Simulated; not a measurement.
# CH₅InOS₂: one molecule under many settings, part 2 of 2

Gaussian basis; the settings change from run to run. The steps go on from the part before.

### 6 B3LYP/def2-mTZVP

Options: atoms shaken by 0.08 Å, D4 dispersion.

Contents of in.yaml:

```yaml
crystal:
  periodic: [false, false, false]
  atoms:
    - {symbol: C, position_ang: [-0.032978, 0.983285, 1.384580]}
    - {symbol: O, position_ang: [-0.169758, -0.501442, 0.780313]}
    - {symbol: In, position_ang: [-0.042331, -0.727797, -0.865694]}
    - {symbol: S, position_ang: [-0.393968, -2.965649, -1.369689]}
    - {symbol: S, position_ang: [0.493306, 0.853809, -2.464377]}
    - {symbol: H, position_ang: [0.982013, 1.314626, 1.211249]}
    - {symbol: H, position_ang: [-0.215097, 1.116074, 2.464569]}
    - {symbol: H, position_ang: [-0.771047, 1.785540, 1.067430]}
    - {symbol: H, position_ang: [-0.416042, -3.455935, -0.146763]}
    - {symbol: H, position_ang: [0.579351, 1.849680, -1.559450]}
basis:
  gaussian: {orbitals: def2-mTZVP}
hamiltonian: {xc: {name: B3LYP}, dispersion: d4}
output: {forces: true}
```

The run is started by

```bash
$ dft run in.yaml --threads 4 --pin off --events-out ev --progress --plain --max-ram 10444MiB
```

Log (excerpt; [...] marks lines left out):

```text
Functional definition: B3LYP
  name "B3LYP"
  cite "Stephens, Devlin, Chabalowski & Frisch, J. Phys. Chem. 98, 11623 (1994) doi:10.1021/j100096a001"
  cite "Becke, Phys. Rev. A 38, 3098 (1988) doi:10.1103/PhysRevA.38.3098"
  cite "Lee, Yang & Parr, Phys. Rev. B 37, 785 (1988) doi:10.1103/PhysRevB.37.785"
  cite "Vosko, Wilk & Nusair, Can. J. Phys. 58, 1200 (1980) doi:10.1139/p80-159"
[...]
1388 factors; integrals over basis functions are off by at most 1.1e-3 eV
[...]
mean field -30013.37301890 eV, -1102.9711146498 hartree, gradient 4.5e-5 eV, S^2 0.000000; 0 other end points of the search recorded, 0 dependent functions left out
[...]
reference -30013.37332832 eV, -1102.9711260208 hartree; 36, 36 occupied and 102, 102 virtual orbitals, 1388 factors
Total energy: -30013.78596828 eV, -1102.9862902594 hartree
Atom 0 at    -0.032978     0.983285     1.384580 Å, force    -0.892106    -0.643623     0.014227 eV/Å
Atom 1 at    -0.169758    -0.501442     0.780313 Å, force    -1.219476     6.078186    16.230769 eV/Å
Atom 2 at    -0.042331    -0.727797    -0.865694 Å, force     0.967112    -2.254025   -13.234633 eV/Å
Atom 3 at    -0.393968    -2.965649    -1.369689 Å, force    -0.154623    -1.096078    -1.700776 eV/Å
Atom 4 at     0.493306     0.853809    -2.464377 Å, force     0.272844     0.761820    -1.105082 eV/Å
Atom 5 at     0.982013     1.314626     1.211249 Å, force     0.145407    -0.009326    -0.292262 eV/Å
Atom 6 at    -0.215097     1.116074     2.464569 Å, force     0.268922    -1.489985    -0.106596 eV/Å
Atom 7 at    -0.771047     1.785540     1.067430 Å, force     0.627702    -1.409072    -0.944238 eV/Å
Atom 8 at    -0.416042    -3.455935    -0.146763 Å, force    -0.025783    -0.115951     1.045281 eV/Å
Atom 9 at     0.579351     1.849680    -1.559450 Å, force     0.010002     0.178053     0.093309 eV/Å
Dipole moment:     0.032279     0.590226     0.582139 e Å
```

Run time: 3.1 s. Hardware: 4 threads of Arm Neoverse V1, shared host.

Largest force 17.374 eV/Å, dipole 3.98 D.

### 7 PBEsol/def2-TZVP

This run has D3(BJ) with three-body dispersion.

Contents of in.yaml:

```yaml
crystal:
  periodic: [false, false, false]
  atoms:
    - {symbol: C, position_ang: [-0.011811, 0.976191, 1.359078]}
    - {symbol: O, position_ang: [-0.168885, -0.346234, 0.919558]}
    - {symbol: In, position_ang: [-0.011810, -0.836079, -0.993858]}
    - {symbol: S, position_ang: [-0.317811, -3.127805, -1.469377]}
    - {symbol: S, position_ang: [0.457897, 0.880242, -2.562122]}
    - {symbol: H, position_ang: [0.982296, 1.386900, 1.131977]}
    - {symbol: H, position_ang: [-0.131156, 0.996009, 2.447494]}
    - {symbol: H, position_ang: [-0.762299, 1.658482, 0.935331]}
    - {symbol: H, position_ang: [-0.523127, -3.405842, -0.169374]}
    - {symbol: H, position_ang: [0.486706, 1.818156, -1.598705]}
basis:
  gaussian: {orbitals: def2-TZVP}
hamiltonian: {xc: {name: PBEsol}, dispersion: d3bjatm}
output: {forces: true}
```

Same command.

Log (excerpt; [...] marks lines left out):

```text
Functional definition: PBEsol
  name "PBEsol"
  cite "Perdew et al., Phys. Rev. Lett. 100, 136406 (2008) doi:10.1103/PhysRevLett.100.136406"
  cite "Perdew, Burke & Ernzerhof, Phys. Rev. Lett. 77, 3865 (1996) doi:10.1103/PhysRevLett.77.3865"
  parent pbesol
[...]
1461 factors; their error is unknown
[...]
mean field -29949.09110327 eV, -1100.6087978220 hartree, gradient 4.4e-5 eV, S^2 0.000000; 0 other end points of the search recorded, 0 dependent functions left out
[...]
reference -29949.09115779 eV, -1100.6087998258 hartree; 36, 36 occupied and 180, 180 virtual orbitals, 1461 factors
Total energy: -29949.20842846 eV, -1100.6131094433 hartree
Atom 0 at    -0.011811     0.976191     1.359078 Å, force     0.009304    -0.068793    -0.174198 eV/Å
Atom 1 at    -0.168885    -0.346234     0.919558 Å, force    -0.066418    -0.283399     0.177484 eV/Å
Atom 2 at    -0.011810    -0.836079    -0.993858 Å, force     0.015312    -0.023497    -0.142054 eV/Å
Atom 3 at    -0.317811    -3.127805    -1.469377 Å, force     0.048176     0.044138    -0.338132 eV/Å
Atom 4 at     0.457897     0.880242    -2.562122 Å, force     0.004055    -0.204521    -0.297156 eV/Å
Atom 5 at     0.982296     1.386900     1.131977 Å, force     0.311551     0.144745    -0.055906 eV/Å
Atom 6 at    -0.131156     0.996009     2.447494 Å, force    -0.041583    -0.014119     0.349728 eV/Å
Atom 7 at    -0.762299     1.658482     0.935331 Å, force    -0.234131     0.230602    -0.117237 eV/Å
Atom 8 at    -0.523127    -3.405842    -0.169374 Å, force    -0.046363    -0.037629     0.326547 eV/Å
Atom 9 at     0.486706     1.818156    -1.598705 Å, force     0.000099     0.212473     0.270924 eV/Å
Dipole moment:     0.008997     0.210964     0.192379 e Å
```

Wall time 2.9 s (4 threads of Arm Neoverse V1, shared host).

Largest force 0.361 eV/Å, dipole 1.37 D.

### 8 PBE0-DH/x2c-TZVPPall

This run has the search for lower states set to off.

in.yaml, as its differences from that of step 7:

```diff
@@ -14,4 +14,4 @@
 basis:
-  gaussian: {orbitals: def2-TZVP}
-hamiltonian: {xc: {name: PBEsol}, dispersion: d3bjatm}
-output: {forces: true}
+  gaussian: {orbitals: x2c-TZVPPall}
+hamiltonian: {xc: {name: PBE0-DH}}
+scf: {lower_state_search: off}
```

Same command.

Log (excerpt; [...] marks lines left out):

```text
Functional definition: PBE0-DH
  name "PBE0-DH"
  cite "Brémond & Adamo, J. Chem. Phys. 135, 024106 (2011) doi:10.1063/1.3604569"
  cite "Perdew, Burke & Ernzerhof, Phys. Rev. Lett. 77, 3865 (1996) doi:10.1103/PhysRevLett.77.3865"
[...]
1865 factors; integrals over basis functions are off by at most 1.2e-3 eV
[...]
mean field -184901.98965790 eV, -6795.0227888579 hartree, gradient 2.9e-6 eV, S^2 0.000000; 0 other end points of the search recorded, 0 dependent functions left out
30 core orbitals not correlated: weight in the atoms' cores, before any rotation towards them, 1.000 or more for the frozen orbitals, at most 0.000 for the correlated occupied ones
reference -184901.98968100 eV, -6795.0227897068 hartree; 20, 20 occupied and 226, 226 virtual orbitals, 1865 factors
second order -35.84975301 eV of doubles, -0.00000000 eV of singles
Total energy: -184906.47090013 eV, -6795.1874714722 hartree
Relativity: scalar
Checks for a lower state left out: stability, starts, cluster_reference, orbital_swaps, neighbouring_geometries, increment
```

Wall time 7.5 s (4 threads of Arm Neoverse V1, shared host); peak memory 0.78 GiB.

### 9 revPBE0/def2-TZVPD

Set apart from the defaults: D4 dispersion.

in.yaml, as its differences from that of step 8:

```diff
@@ -14,4 +14,3 @@
 basis:
-  gaussian: {orbitals: x2c-TZVPPall}
-hamiltonian: {xc: {name: PBE0-DH}}
-scf: {lower_state_search: off}
+  gaussian: {orbitals: def2-TZVPD}
+hamiltonian: {xc: {name: revPBE0}, dispersion: d4}
```

The command is unchanged.

Log (excerpt; [...] marks lines left out):

```text
Functional definition: revPBE0
  name "revPBE0"
  cite "Zhang & Yang, Phys. Rev. Lett. 80, 890 (1998) doi:10.1103/PhysRevLett.80.890"
  cite "Adamo & Barone, J. Chem. Phys. 110, 6158 (1999) doi:10.1063/1.478522"
  cite "Perdew, Burke & Ernzerhof, Phys. Rev. Lett. 77, 3865 (1996) doi:10.1103/PhysRevLett.77.3865"
[...]
1756 factors; their error is unknown
[...]
mean field -30010.24588370 eV, -1102.8561945507 hartree, gradient 6.5e-5 eV, S^2 0.000000; 0 other end points of the search recorded, 0 dependent functions left out
reference -30010.24595669 eV, -1102.8561972331 hartree; 36, 36 occupied and 234, 234 virtual orbitals, 1756 factors
Total energy: -30010.78903951 eV, -1102.8761551587 hartree
```

Wall time 5.5 s (4 threads of Arm Neoverse V1, shared host); peak memory 0.72 GiB.

### 10 rPW86-PBE/def2-mTZVPP

Options: atoms shaken by 0.15 Å, density fitting with def2-universal-jkfit, D4 dispersion, relativity set to scalar.

Contents of in.yaml:

```yaml
crystal:
  periodic: [false, false, false]
  atoms:
    - {symbol: C, position_ang: [-0.131800, 1.019923, 1.381024]}
    - {symbol: O, position_ang: [-0.223606, -0.334136, 0.627854]}
    - {symbol: In, position_ang: [-0.081579, -0.812417, -1.233001]}
    - {symbol: S, position_ang: [-0.281289, -3.188531, -1.394121]}
    - {symbol: S, position_ang: [0.284657, 0.839906, -2.461772]}
    - {symbol: H, position_ang: [1.102433, 1.538677, 0.883771]}
    - {symbol: H, position_ang: [-0.271175, 0.940985, 2.695788]}
    - {symbol: H, position_ang: [-0.844943, 1.738427, 0.850600]}
    - {symbol: H, position_ang: [-0.386614, -3.403156, 0.005925]}
    - {symbol: H, position_ang: [0.254246, 1.788973, -1.364560]}
basis:
  gaussian: {orbitals: def2-mTZVPP, fitting: {mean_field: def2-universal-jkfit}}
hamiltonian: {xc: {name: rPW86-PBE}, dispersion: d4, pseudopotentials: {relativity: scalar}}
output: {forces: true}
```

Same command.

Log (excerpt; [...] marks lines left out):

```text
Functional definition: rPW86-PBE
  name "rPW86-PBE"
  cite "Murray, Lee & Langreth, J. Chem. Theory Comput. 5, 2754 (2009) doi:10.1021/ct900365q"
  cite "Perdew, Burke & Ernzerhof, Phys. Rev. Lett. 77, 3865 (1996) doi:10.1103/PhysRevLett.77.3865"
  parent pbe
[...]
716 factors; integrals over basis functions are off by at most 8.8e-1 eV
[...]
mean field -30095.99755478 eV, -1106.0075103385 hartree, gradient 4.6e-5 eV, S^2 0.000000; 0 other end points of the search recorded, 0 dependent functions left out
[...]
reference -30095.99768871 eV, -1106.0075152600 hartree; 36, 36 occupied and 122, 122 virtual orbitals, 716 factors
Total energy: -30096.30042200 eV, -1106.0186405035 hartree
Relativity: scalar
Atom 0 at    -0.131800     1.019923     1.381024 Å, force     2.194981    -0.277658    -1.704421 eV/Å
Atom 1 at    -0.223606    -0.334136     0.627854 Å, force    -0.416902     2.358536     4.845908 eV/Å
Atom 2 at    -0.081579    -0.812417    -1.233001 Å, force    -0.921879    -5.308663     2.158306 eV/Å
Atom 3 at    -0.281289    -3.188531    -1.394121 Å, force    -0.121322    -0.558689     1.054115 eV/Å
Atom 4 at     0.284657     0.839906    -2.461772 Å, force     1.165701     6.507683    -3.022719 eV/Å
Atom 5 at     1.102433     1.538677     0.883771 Å, force    -3.096848    -1.206243     2.154115 eV/Å
Atom 6 at    -0.271175     0.940985     2.695788 Å, force     0.602618     0.092144    -4.175542 eV/Å
Atom 7 at    -0.844943     1.738427     0.850600 Å, force     0.437839    -0.797586     1.277063 eV/Å
Atom 8 at    -0.386614    -3.403156     0.005925 Å, force     0.101347     0.400451    -1.269612 eV/Å
Atom 9 at     0.254246     1.788973    -1.364560 Å, force     0.054464    -1.209974    -1.317212 eV/Å
Dipole moment:    -0.025418     0.354420     0.053915 e Å
```

Wall time 4.4 s (4 threads of Arm Neoverse V1, shared host).

Largest force 7.269 eV/Å, dipole 1.73 D.

### 11 All runs side by side

| level | charge | multiplicity | geometry | functions | energy (eV) | time |
| --- | --- | --- | --- | --- | --- | --- |
| B97/def2-TZVP | 0 | 1 | scaled | 216 | -30064.865 | 68 s |
| HSE06/STO-3G | 0 | 1 | relaxed | 60 | -179232.691 | 1.4 s |
| PBEsol/ANO-RCC-VTZP | 0 | 1 | relaxed | 266 | -184784.116 | 12 s |
| CAM-B3LYP/def2-TZVPD | 0 | 1 | relaxed | 270 | -30013.162 | 11 s |
| B3LYP/def2-mTZVP | 0 | 1 | shaken | 138 | -30013.786 | 3.1 s |
| PBEsol/def2-TZVP | 0 | 1 | relaxed | 216 | -29949.208 | 2.9 s |
| PBE0-DH/x2c-TZVPPall | 0 | 1 | relaxed | 276 | -184906.471 | 7.5 s |
| revPBE0/def2-TZVPD | 0 | 1 | relaxed | 270 | -30010.789 | 5.5 s |
| rPW86-PBE/def2-mTZVPP | 0 | 1 | shaken | 158 | -30096.300 | 4.4 s |

### 12 Summary of results

The summary covers parts 1 to 2.

| quantity | value |
| --- | --- |
| runs | 9 |
| quickest | HSE06/STO-3G, 1.4 s |
| slowest | B97/def2-TZVP, 68 s |
| spread of total energies, same state and geometry | 154957.3 eV |
| dipole, same state and geometry | 1.08 to 1.37 D |

Run time spans a factor of 47, from HSE06/STO-3G to B97/def2-TZVP. The jobs differ in tasks and options as well as level. The totals spread over 154957 eV; they can't be compared across methods or bases. Some of these runs are scalar-relativistic and others not, which shifts the totals of all-electron atoms past neon by eV; core potentials, where a basis has them, take the core out of the total altogether. At the PBE0-D4/def2-TZVP geometry and in the same state, runs without warnings or point charges leave forces up to 3.05 eV/Å (HSE06/STO-3G), against 17.4 eV/Å where the atoms were moved. At that geometry and state the dipole changes by 27 % between the lowest and highest value.
